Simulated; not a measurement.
# C2H8B2: a spread of methods and bases

Aim: run C2H8B2 under a spread of inputs, and see what each costs and gives.

Program: an electronic-structure code, Gaussian basis. Level of theory: the settings change from run to run. These are calculated values, not measurements.

## 1. The geometry

The structure was relaxed beforehand with PBE0-D4 in a triple-zeta def2 set.

12 atoms, charge 0, spin multiplicity 1.

Atoms are counted from 1 here; the program's logs count them from 0.

Bond lengths: B1–C2 1.548 Å, B1–H5 1.198 Å, B1–H6 1.197 Å, C2–B3 1.568 Å, C2–H7 1.090 Å, C2–H8 1.100 Å, B3–C4 1.557 Å, B3–H9 1.202 Å, C4–H10 1.092 Å, C4–H11 1.097 Å, C4–H12 1.098 Å. Angles: C2–B1–H5 120.1°, C2–B1–H6 121.5°, H5–B1–H6 118.4°, B1–C2–B3 107.0°, B1–C2–H7 113.5°, B1–C2–H8 106.3°, B3–C2–H7 112.7°, B3–C2–H8 104.6°, H7–C2–H8 112.1°, C2–B3–C4 123.0°, C2–B3–H9 118.7°, C4–B3–H9 118.3°, B3–C4–H10 115.5°, B3–C4–H11 109.3°, B3–C4–H12 109.7°, H10–C4–H11 108.7°, H10–C4–H12 108.6°, H11–C4–H12 104.4°.

## 2. BHLYP/cc-pVTZ-DK

Input file in.yaml:

```yaml
crystal:
  periodic: [false, false, false]
  atoms:
    - {symbol: B, position_ang: [-0.725097, 1.603191, -0.240168]}
    - {symbol: C, position_ang: [-1.041384, 0.268468, 0.477684]}
    - {symbol: B, position_ang: [0.321935, -0.479840, 0.677109]}
    - {symbol: C, position_ang: [1.091585, -1.165279, -0.489872]}
    - {symbol: H, position_ang: [-0.378088, 1.600596, -1.387082]}
    - {symbol: H, position_ang: [-0.782914, 2.651345, 0.335773]}
    - {symbol: H, position_ang: [-1.590251, 0.396606, 1.410463]}
    - {symbol: H, position_ang: [-1.593852, -0.348652, -0.246729]}
    - {symbol: H, position_ang: [0.805183, -0.513953, 1.777053]}
    - {symbol: H, position_ang: [0.618158, -1.093272, -1.470916]}
    - {symbol: H, position_ang: [1.246478, -2.224863, -0.250271]}
    - {symbol: H, position_ang: [2.105047, -0.749748, -0.558941]}
basis:
  gaussian: {orbitals: cc-pVTZ-DK}
hamiltonian: {xc: {name: BHLYP}}
```

Launch:

```bash
dft run in.yaml --threads 2 --pin off --events-out ev --progress --plain --max-ram 4352MiB
```

What it wrote:

```text
Functional definition: BHLYP
  name "BHLYP"
  cite "Becke, J. Chem. Phys. 98, 1372 (1993) doi:10.1063/1.464304"
  cite "Becke, Phys. Rev. A 38, 3098 (1988) doi:10.1103/PhysRevA.38.3098"
  cite "Lee, Yang & Parr, Phys. Rev. B 37, 785 (1988) doi:10.1103/PhysRevB.37.785"
  parameter a = 0.5
  exchange = (1 - a)*b88_x + a*exact_x
  correlation = lyp_c
1338 factors; their error is unknown
mean field evaluation 1: about -3550.8374 eV, gradient 5.2e1 eV
mean field evaluation 2: about -3552.7535 eV, gradient 4.1e1 eV
mean field evaluation 4: about -3556.9112 eV, gradient 1.0e0 eV
mean field evaluation 8: about -3556.9056 eV, gradient 3.7e-1 eV
mean field -3556.90577311 eV, -130.7138762044 hartree, gradient 4.8e-5 eV, S^2 0.000000; 0 other end points of the search recorded, 0 dependent functions left out
reference -3556.90595696 eV, -130.7138829610 hartree; 15, 15 occupied and 217, 217 virtual orbitals, 1338 factors
Total energy: -3556.90595696 eV, -130.7138829610 hartree
Relativity: scalar
```

Wall time 3.2 s (2 threads of Arm Neoverse V1, shared host); peak memory 0.37 GiB.

## 3. B3LYP5/def2-SVPD

Options: atoms shaken by 0.08 Å.

Input file in.yaml:

```yaml
crystal:
  periodic: [false, false, false]
  atoms:
    - {symbol: B, position_ang: [-0.746233, 1.665207, -0.259000]}
    - {symbol: C, position_ang: [-0.892762, 0.231448, 0.517501]}
    - {symbol: B, position_ang: [0.405279, -0.504638, 0.701931]}
    - {symbol: C, position_ang: [1.085962, -1.075409, -0.353215]}
    - {symbol: H, position_ang: [-0.437375, 1.539309, -1.455059]}
    - {symbol: H, position_ang: [-0.800770, 2.572395, 0.313782]}
    - {symbol: H, position_ang: [-1.582799, 0.234274, 1.425939]}
    - {symbol: H, position_ang: [-1.629581, -0.259346, -0.263399]}
    - {symbol: H, position_ang: [0.624749, -0.451522, 1.775555]}
    - {symbol: H, position_ang: [0.740984, -1.153452, -1.500907]}
    - {symbol: H, position_ang: [1.370695, -2.322089, -0.163702]}
    - {symbol: H, position_ang: [2.061048, -0.757909, -0.609187]}
basis:
  gaussian: {orbitals: def2-SVPD}
hamiltonian: {xc: {name: B3LYP5}}
output: {forces: true}
```

Launched as before.

What it wrote (excerpt; [...] marks lines left out):

```text
Functional definition: B3LYP5
  name "B3LYP5"
  cite "Stephens, Devlin, Chabalowski & Frisch, J. Phys. Chem. 98, 11623 (1994) doi:10.1021/j100096a001"
  cite "Becke, Phys. Rev. A 38, 3098 (1988) doi:10.1103/PhysRevA.38.3098"
  cite "Lee, Yang & Parr, Phys. Rev. B 37, 785 (1988) doi:10.1103/PhysRevB.37.785"
  cite "Vosko, Wilk & Nusair, Can. J. Phys. 58, 1200 (1980) doi:10.1139/p80-159"
[...]
1168 factors; their error is unknown
[...]
mean field -3549.25508752 eV, -130.4327186949 hartree, gradient 1.5e-5 eV, S^2 0.000000; 0 other end points of the search recorded, 0 dependent functions left out
[...]
reference -3549.25538501 eV, -130.4327296274 hartree; 15, 15 occupied and 129, 129 virtual orbitals, 1168 factors
Total energy: -3549.25538501 eV, -130.4327296274 hartree
Atom 0 at    -0.746233     1.665207    -0.259000 Å, force     0.840113    -5.273584    -1.714286 eV/Å
[...]
Atom 2 at     0.405279    -0.504638     0.701931 Å, force    -3.879500     2.295849     1.918023 eV/Å
Atom 3 at     1.085962    -1.075409    -0.353215 Å, force     3.392914    -7.445942    -7.505111 eV/Å
Atom 4 at    -0.437375     1.539309    -1.455059 Å, force    -0.262432     0.497413     0.765963 eV/Å
Atom 5 at    -0.800770     2.572395     0.313782 Å, force    -0.438145     3.760500     1.808712 eV/Å
Atom 6 at    -1.582799     0.234274     1.425939 Å, force     1.126218     0.564608    -0.507222 eV/Å
Atom 7 at    -1.629581    -0.259346    -0.263399 Å, force     1.463779     0.346304     0.672960 eV/Å
Atom 8 at     0.624749    -0.451522     1.775555 Å, force     1.720155    -0.362481     3.119724 eV/Å
Atom 9 at     0.740984    -1.153452    -1.500907 Å, force    -0.402438     0.416281     2.433804 eV/Å
Atom 10 at     1.370695    -2.322089    -0.163702 Å, force    -0.793471     3.215041    -0.092381 eV/Å
Atom 11 at     2.061048    -0.757909    -0.609187 Å, force     1.913907     0.761182     0.428835 eV/Å
Dipole moment:     0.016056    -0.075577    -0.099989 e Å
```

Run time: 3.5 s. Hardware: 2 threads of Arm Neoverse V1, shared host.

Largest force 11.103 eV/Å, dipole 0.61 D.

## 4. B97M-V/def2-TZVPP

Set apart from the defaults: unrestricted orbitals, density fitting with cc-pVTZ-jkfit, relativity set to none, the search for lower states set to off.

Input file in.yaml:

```yaml
crystal:
  periodic: [false, false, false]
  atoms:
    - {symbol: B, position_ang: [-0.725097, 1.603191, -0.240168]}
    - {symbol: C, position_ang: [-1.041384, 0.268468, 0.477684]}
    - {symbol: B, position_ang: [0.321935, -0.479840, 0.677109]}
    - {symbol: C, position_ang: [1.091585, -1.165279, -0.489872]}
    - {symbol: H, position_ang: [-0.378088, 1.600596, -1.387082]}
    - {symbol: H, position_ang: [-0.782914, 2.651345, 0.335773]}
    - {symbol: H, position_ang: [-1.590251, 0.396606, 1.410463]}
    - {symbol: H, position_ang: [-1.593852, -0.348652, -0.246729]}
    - {symbol: H, position_ang: [0.805183, -0.513953, 1.777053]}
    - {symbol: H, position_ang: [0.618158, -1.093272, -1.470916]}
    - {symbol: H, position_ang: [1.246478, -2.224863, -0.250271]}
    - {symbol: H, position_ang: [2.105047, -0.749748, -0.558941]}
basis:
  gaussian: {orbitals: def2-TZVPP, fitting: {mean_field: cc-pVTZ-jkfit}}
magnetization: {spin_polarized: true, initial_magnetization: 0}
hamiltonian: {xc: {name: B97M-V}, pseudopotentials: {relativity: none}}
scf: {lower_state_search: off}
```

Launched as before.

What it wrote (excerpt; [...] marks lines left out):

```text
Functional definition: B97M-V
  name "B97M-V"
  cite "Mardirossian & Head-Gordon, J. Chem. Phys. 142, 074111 (2015) doi:10.1063/1.4907719"
  cite "Becke, J. Chem. Phys. 107, 8554 (1997) doi:10.1063/1.475007"
  cite "Vydrov & Van Voorhis, J. Chem. Phys. 133, 244103 (2010) doi:10.1063/1.3521275"
  # Of w^i u^j: cxij and so on, Table III.
[...]
  gx(w, u) = cx00 + cx01*u + cx02*u^2 + (cx10 + cx11*u)*w
  gss(w, u) = css00 + css02*u^2 + css10*w + (css32*w^3 + css42*w^4)*u^2
  gos(w, u) = cos00 + cos01*u + cos03*u^3 + cos10*w + cos32*w^3*u^2
[...]
      + integral(e_c_pw_mod_opposite_spin*gos(b97_w_opposite, b97_u_opposite)) + vv10(b, c)
[...]
556 factors; integrals over basis functions are off by at most 7.1e-1 eV
[...]
mean field -3558.54843828 eV, -130.7742430360 hartree, gradient 3.8e-6 eV, S^2 0.000000; 0 other end points of the search recorded, 0 dependent functions left out
reference -3558.54850854 eV, -130.7742456181 hartree; 15, 15 occupied and 221, 221 virtual orbitals, 556 factors
Total energy: -3558.54850854 eV, -130.7742456181 hartree
Checks for a lower state left out: stability, starts, cluster_reference, orbital_swaps, neighbouring_geometries, increment
```

It took 9 s on 2 threads of Arm Neoverse V1, shared host; peak memory 0.34 GiB.

⟨S²⟩ 0.000.

## 5. LC-wPBE/6-31++G**

This run has charge +1, multiplicity 2, density fitting with cc-pVTZ-jkfit.

Changes to in.yaml since step 4:

```diff
@@ -16,5 +16,5 @@
 basis:
-  gaussian: {orbitals: def2-TZVPP, fitting: {mean_field: cc-pVTZ-jkfit}}
-magnetization: {spin_polarized: true, initial_magnetization: 0}
-hamiltonian: {xc: {name: B97M-V}, pseudopotentials: {relativity: none}}
-scf: {lower_state_search: off}
+  gaussian: {orbitals: "6-31++G**", fitting: {mean_field: cc-pVTZ-jkfit}}
+total_charge: 1
+magnetization: {spin_polarized: true, initial_magnetization: 1}
+hamiltonian: {xc: {name: LC-wPBE}}
```

The command is unchanged.

What it wrote (excerpt; [...] marks lines left out):

```text
Functional definition: LC-wPBE
  name "LC-wPBE"
  cite "Vydrov & Scuseria, J. Chem. Phys. 125, 234109 (2006) doi:10.1063/1.2409292"
  cite "Heyd & Scuseria, J. Chem. Phys. 120, 7274 (2004) doi:10.1063/1.1668634"
  cite "Ernzerhof & Perdew, J. Chem. Phys. 109, 3313 (1998) doi:10.1063/1.476928"
  cite "Perdew, Burke & Ernzerhof, Phys. Rev. Lett. 77, 3865 (1996) doi:10.1103/PhysRevLett.77.3865"
  parent pbe
[...]
556 factors; integrals over basis functions are off by at most 1.6e-1 eV
556 factors; integrals over basis functions are off by at most 3.9e-3 eV
[...]
mean field -3543.17590122 eV, -130.2093127189 hartree, gradient 6.7e-6 eV, S^2 0.760687; 6 other end points of the search recorded, 0 dependent functions left out
reference -3543.17590123 eV, -130.2093127193 hartree; 15, 14 occupied and 109, 110 virtual orbitals, 556 factors
Total energy: -3543.17590123 eV, -130.2093127193 hartree
```

It took 11 s on 2 threads of Arm Neoverse V1, shared host.

⟨S²⟩ 0.761.

## 6. RPBE/def2-TZVP

This run has coordinates scaled by 1.05.

Input file in.yaml:

```yaml
crystal:
  periodic: [false, false, false]
  atoms:
    - {symbol: B, position_ang: [-0.761352, 1.683351, -0.252177]}
    - {symbol: C, position_ang: [-1.093453, 0.281892, 0.501568]}
    - {symbol: B, position_ang: [0.338032, -0.503832, 0.710965]}
    - {symbol: C, position_ang: [1.146164, -1.223543, -0.514365]}
    - {symbol: H, position_ang: [-0.396992, 1.680626, -1.456436]}
    - {symbol: H, position_ang: [-0.822060, 2.783912, 0.352561]}
    - {symbol: H, position_ang: [-1.669763, 0.416436, 1.480986]}
    - {symbol: H, position_ang: [-1.673545, -0.366084, -0.259066]}
    - {symbol: H, position_ang: [0.845443, -0.539651, 1.865905]}
    - {symbol: H, position_ang: [0.649066, -1.147935, -1.544462]}
    - {symbol: H, position_ang: [1.308802, -2.336106, -0.262785]}
    - {symbol: H, position_ang: [2.210299, -0.787235, -0.586888]}
basis:
  gaussian: {orbitals: def2-TZVP}
hamiltonian: {xc: {name: RPBE}}
output: {forces: true}
```

The command is unchanged.

What it wrote (excerpt; [...] marks lines left out):

```text
Functional definition: RPBE
  name "RPBE"
  cite "Hammer, Hansen & Nørskov, Phys. Rev. B 59, 7413 (1999) doi:10.1103/PhysRevB.59.7413"
  cite "Perdew, Burke & Ernzerhof, Phys. Rev. Lett. 77, 3865 (1996) doi:10.1103/PhysRevLett.77.3865"
[...]
1050 factors; their error is unknown
[...]
mean field -3557.74823929 eV, -130.7448362656 hartree, gradient 3.7e-5 eV, S^2 0.000000; 0 other end points of the search recorded, 0 dependent functions left out
[...]
reference -3557.74829007 eV, -130.7448381316 hartree; 15, 15 occupied and 157, 157 virtual orbitals, 1050 factors
Total energy: -3557.74829007 eV, -130.7448381316 hartree
Atom 0 at    -0.761352     1.683351    -0.252177 Å, force    -0.027931    -0.176856     0.099747 eV/Å
Atom 1 at    -1.093453     0.281892     0.501568 Å, force     0.132914    -0.014295    -0.238616 eV/Å
Atom 2 at     0.338032    -0.503832     0.710965 Å, force     0.008519    -0.037631    -0.179357 eV/Å
Atom 3 at     1.146164    -1.223543    -0.514365 Å, force     0.109054    -0.068938     0.046083 eV/Å
Atom 4 at    -0.396992     1.680626    -1.456436 Å, force    -0.318121    -0.012603     1.010433 eV/Å
Atom 5 at    -0.822060     2.783912     0.352561 Å, force     0.043455    -0.930739    -0.480053 eV/Å
Atom 6 at    -1.669763     0.416436     1.480986 Å, force     0.660966    -0.164088    -1.130816 eV/Å
Atom 7 at    -1.673545    -0.366084    -0.259066 Å, force     0.602516     0.717125     0.857076 eV/Å
Atom 8 at     0.845443    -0.539651     1.865905 Å, force    -0.426681     0.034469    -0.957463 eV/Å
Atom 9 at     0.649066    -1.147935    -1.544462 Å, force     0.581803    -0.097463     1.186851 eV/Å
Atom 10 at     1.308802    -2.336106    -0.262785 Å, force    -0.186915     1.227951    -0.287489 eV/Å
Atom 11 at     2.210299    -0.787235    -0.586888 Å, force    -1.179579    -0.476933     0.073603 eV/Å
Dipole moment:    -0.040232    -0.156537    -0.035604 e Å
```

It took 2.8 s on 2 threads of Arm Neoverse V1, shared host.

Largest force 1.325 eV/Å, dipole 0.79 D.

## 7. wB97X/cc-pVDZ

This run has atoms shaken by 0.08 Å, finite nuclei.

Input file in.yaml:

```yaml
crystal:
  periodic: [false, false, false]
  atoms:
    - {symbol: B, position_ang: [-0.817499, 1.719033, -0.201742]}
    - {symbol: C, position_ang: [-0.980756, 0.273692, 0.445255]}
    - {symbol: B, position_ang: [0.308185, -0.453942, 0.748671]}
    - {symbol: C, position_ang: [1.129264, -0.990472, -0.476367]}
    - {symbol: H, position_ang: [-0.353634, 1.557041, -1.667953]}
    - {symbol: H, position_ang: [-0.730609, 2.618795, 0.325066]}
    - {symbol: H, position_ang: [-1.579781, 0.431813, 1.464016]}
    - {symbol: H, position_ang: [-1.591221, -0.252944, -0.311090]}
    - {symbol: H, position_ang: [0.892707, -0.587683, 1.904571]}
    - {symbol: H, position_ang: [0.807092, -0.993406, -1.453917]}
    - {symbol: H, position_ang: [1.277639, -2.077160, -0.260583]}
    - {symbol: H, position_ang: [2.034457, -0.699827, -0.523400]}
basis:
  gaussian: {orbitals: cc-pVDZ, nuclear_model: gaussian}
hamiltonian: {xc: {name: wB97X}}
output: {forces: true}
```

Same command.

What it wrote (excerpt; [...] marks lines left out):

```text
Functional definition: wB97X
  name "wB97X"
  cite "Chai & Head-Gordon, J. Chem. Phys. 128, 084106 (2008) doi:10.1063/1.2834918"
  cite "Becke, J. Chem. Phys. 107, 8554 (1997) doi:10.1063/1.475007"
[...]
  # The coefficients of nought are those of the uniform gas.
[...]
      + exact_x_lr(omega)
[...]
      + integral(e_c_pw_opposite_spin*poly(b97_u_opposite, 1, cos1, cos2, cos3, cos4))
869 factors; integrals over basis functions are off by at most 1.2e-3 eV
330 factors; integrals over basis functions are off by at most 1.4e-5 eV
[...]
mean field -3553.29437622 eV, -130.5811598168 hartree, gradient 4.1e-5 eV, S^2 0.000000; 0 other end points of the search recorded, 0 dependent functions left out
[...]
reference -3553.29434516 eV, -130.5811586751 hartree; 15, 15 occupied and 81, 81 virtual orbitals, 869 factors
Total energy: -3553.29434516 eV, -130.5811586751 hartree
[...]
Atom 2 at     0.308185    -0.453942     0.748671 Å, force     2.381120    -0.325555     0.091299 eV/Å
Atom 3 at     1.129264    -0.990472    -0.476367 Å, force    -5.441978    -3.878332     2.871358 eV/Å
Atom 4 at    -0.353634     1.557041    -1.667953 Å, force    -1.340120     0.825735     3.255377 eV/Å
Atom 5 at    -0.730609     2.618795     0.325066 Å, force    -0.004590     5.109407     2.641694 eV/Å
Atom 6 at    -1.579781     0.431813     1.464016 Å, force     0.781461    -0.430998    -1.985391 eV/Å
Atom 7 at    -1.591221    -0.252944    -0.311090 Å, force     0.115764    -0.297382     0.149655 eV/Å
Atom 8 at     0.892707    -0.587683     1.904571 Å, force    -1.074129     0.262710    -1.360403 eV/Å
Atom 9 at     0.807092    -0.993406    -1.453917 Å, force    -1.719295     0.456235    -2.587465 eV/Å
Atom 10 at     1.277639    -2.077160    -0.260583 Å, force    -0.071851     0.094982     0.094559 eV/Å
Atom 11 at     2.034457    -0.699827    -0.523400 Å, force     7.585484     2.726123     0.101120 eV/Å
Dipole moment:    -0.143946    -0.052709     0.049302 e Å
```

It took 4.5 s on 2 threads of Arm Neoverse V1, shared host.

Largest force 9.089 eV/Å, dipole 0.77 D.

## 8. PBE0-DH/ANO-RCC-VTZP

Input file in.yaml:

```yaml
crystal:
  periodic: [false, false, false]
  atoms:
    - {symbol: B, position_ang: [-0.725097, 1.603191, -0.240168]}
    - {symbol: C, position_ang: [-1.041384, 0.268468, 0.477684]}
    - {symbol: B, position_ang: [0.321935, -0.479840, 0.677109]}
    - {symbol: C, position_ang: [1.091585, -1.165279, -0.489872]}
    - {symbol: H, position_ang: [-0.378088, 1.600596, -1.387082]}
    - {symbol: H, position_ang: [-0.782914, 2.651345, 0.335773]}
    - {symbol: H, position_ang: [-1.590251, 0.396606, 1.410463]}
    - {symbol: H, position_ang: [-1.593852, -0.348652, -0.246729]}
    - {symbol: H, position_ang: [0.805183, -0.513953, 1.777053]}
    - {symbol: H, position_ang: [0.618158, -1.093272, -1.470916]}
    - {symbol: H, position_ang: [1.246478, -2.224863, -0.250271]}
    - {symbol: H, position_ang: [2.105047, -0.749748, -0.558941]}
basis:
  gaussian: {orbitals: ANO-RCC-VTZP}
hamiltonian: {xc: {name: PBE0-DH}}
```

Same command.

What it wrote (excerpt; [...] marks lines left out):

```text
Functional definition: PBE0-DH
  name "PBE0-DH"
  cite "Brémond & Adamo, J. Chem. Phys. 135, 024106 (2011) doi:10.1063/1.3604569"
  cite "Perdew, Burke & Ernzerhof, Phys. Rev. Lett. 77, 3865 (1996) doi:10.1103/PhysRevLett.77.3865"
[...]
1317 factors; integrals over basis functions are off by at most 1.2e-3 eV
[...]
mean field -3552.27347556 eV, -130.5436424093 hartree, gradient 3.3e-6 eV, S^2 0.000000; 0 other end points of the search recorded, 0 dependent functions left out
4 core orbitals not correlated: weight in the atoms' cores, before any rotation towards them, 1.000 or more for the frozen orbitals, at most 0.000 for the correlated occupied ones
reference -3552.27350369 eV, -130.5436434433 hartree; 11, 11 occupied and 217, 217 virtual orbitals, 1317 factors
second order -18.73213488 eV of doubles, -0.00000000 eV of singles
Total energy: -3554.61502055 eV, -130.6296926007 hartree
Relativity: scalar
```

Wall time 18 s (2 threads of Arm Neoverse V1, shared host); peak memory 0.64 GiB.

## 9. B3LYP5/6-31G

Set apart from the defaults: multiplicity 3, atoms shaken by 0.03 Å, finite nuclei, a point charge of 0.50 e beside it, the search for lower states set to off.

Input file in.yaml:

```yaml
crystal:
  periodic: [false, false, false]
  atoms:
    - {symbol: B, position_ang: [-0.700078, 1.655066, -0.244717]}
    - {symbol: C, position_ang: [-1.102018, 0.206302, 0.434474]}
    - {symbol: B, position_ang: [0.342959, -0.487939, 0.705093]}
    - {symbol: C, position_ang: [1.072215, -1.184466, -0.472275]}
    - {symbol: H, position_ang: [-0.397914, 1.563168, -1.353734]}
    - {symbol: H, position_ang: [-0.770149, 2.586975, 0.351680]}
    - {symbol: H, position_ang: [-1.543133, 0.398080, 1.391240]}
    - {symbol: H, position_ang: [-1.620779, -0.318105, -0.264910]}
    - {symbol: H, position_ang: [0.802093, -0.507760, 1.762606]}
    - {symbol: H, position_ang: [0.624017, -1.107682, -1.429711]}
    - {symbol: H, position_ang: [1.233699, -2.170803, -0.261840]}
    - {symbol: H, position_ang: [2.084161, -0.775591, -0.569273]}
basis:
  gaussian: {orbitals: 6-31G, nuclear_model: gaussian, point_charges: [{charge: 0.50, position_ang: [6.062, -0.778, -0.900]}]}
magnetization: {spin_polarized: true, initial_magnetization: 2}
hamiltonian: {xc: {name: B3LYP5}}
scf: {lower_state_search: off}
```

The command is unchanged.

What it wrote (excerpt; [...] marks lines left out):

```text
Functional definition: B3LYP5
  name "B3LYP5"
  cite "Stephens, Devlin, Chabalowski & Frisch, J. Phys. Chem. 98, 11623 (1994) doi:10.1021/j100096a001"
  cite "Becke, Phys. Rev. A 38, 3098 (1988) doi:10.1103/PhysRevA.38.3098"
  cite "Lee, Yang & Parr, Phys. Rev. B 37, 785 (1988) doi:10.1103/PhysRevB.37.785"
  cite "Vosko, Wilk & Nusair, Can. J. Phys. 58, 1200 (1980) doi:10.1139/p80-159"
[...]
762 factors; integrals over basis functions are off by at most 2.2e-4 eV
[...]
mean field -3548.17414969 eV, -130.3929949624 hartree, gradient 4.7e-6 eV, S^2 2.003038; 0 other end points of the search recorded, 0 dependent functions left out
reference -3548.17436196 eV, -130.3930027632 hartree; 16, 14 occupied and 36, 38 virtual orbitals, 762 factors
Total energy: -3548.17436196 eV, -130.3930027632 hartree
Checks for a lower state left out: stability, starts, cluster_reference, orbital_swaps, neighbouring_geometries, increment
```

It took 1.8 s on 2 threads of Arm Neoverse V1, shared host.

⟨S²⟩ 2.003.

## 10. The runs in one table

```csv
level,charge,multiplicity,geometry,functions,energy (eV),time
BHLYP/cc-pVTZ-DK,0,1,relaxed,232,-3556.906,3.2 s
B3LYP5/def2-SVPD,0,1,shaken,144,-3549.255,3.5 s
B97M-V/def2-TZVPP,0,1,relaxed,236,-3558.549,9 s
LC-wPBE/6-31++G**,1,2,relaxed,124,-3543.176,11 s
RPBE/def2-TZVP,0,1,scaled,172,-3557.748,2.8 s
wB97X/cc-pVDZ,0,1,shaken,96,-3553.294,4.5 s
PBE0-DH/ANO-RCC-VTZP,0,1,relaxed,232,-3554.615,18 s
B3LYP5/6-31G,0,3,"shaken, point charge",52,-3548.174,1.8 s
```

## 11. Outcome

| quantity | value |
| --- | --- |
| runs | 8 |
| quickest | B3LYP5/6-31G, 1.8 s |
| slowest | PBE0-DH/ANO-RCC-VTZP, 18 s |
| spread of total energies, same state and geometry | 3.9 eV |

In words: PBE0-DH/ANO-RCC-VTZP took 10 times as long as B3LYP5/6-31G. The jobs differ in tasks and options as well as level. Total energies at one charge and spin differ by 4 eV between levels, so only differences within one level mean anything.
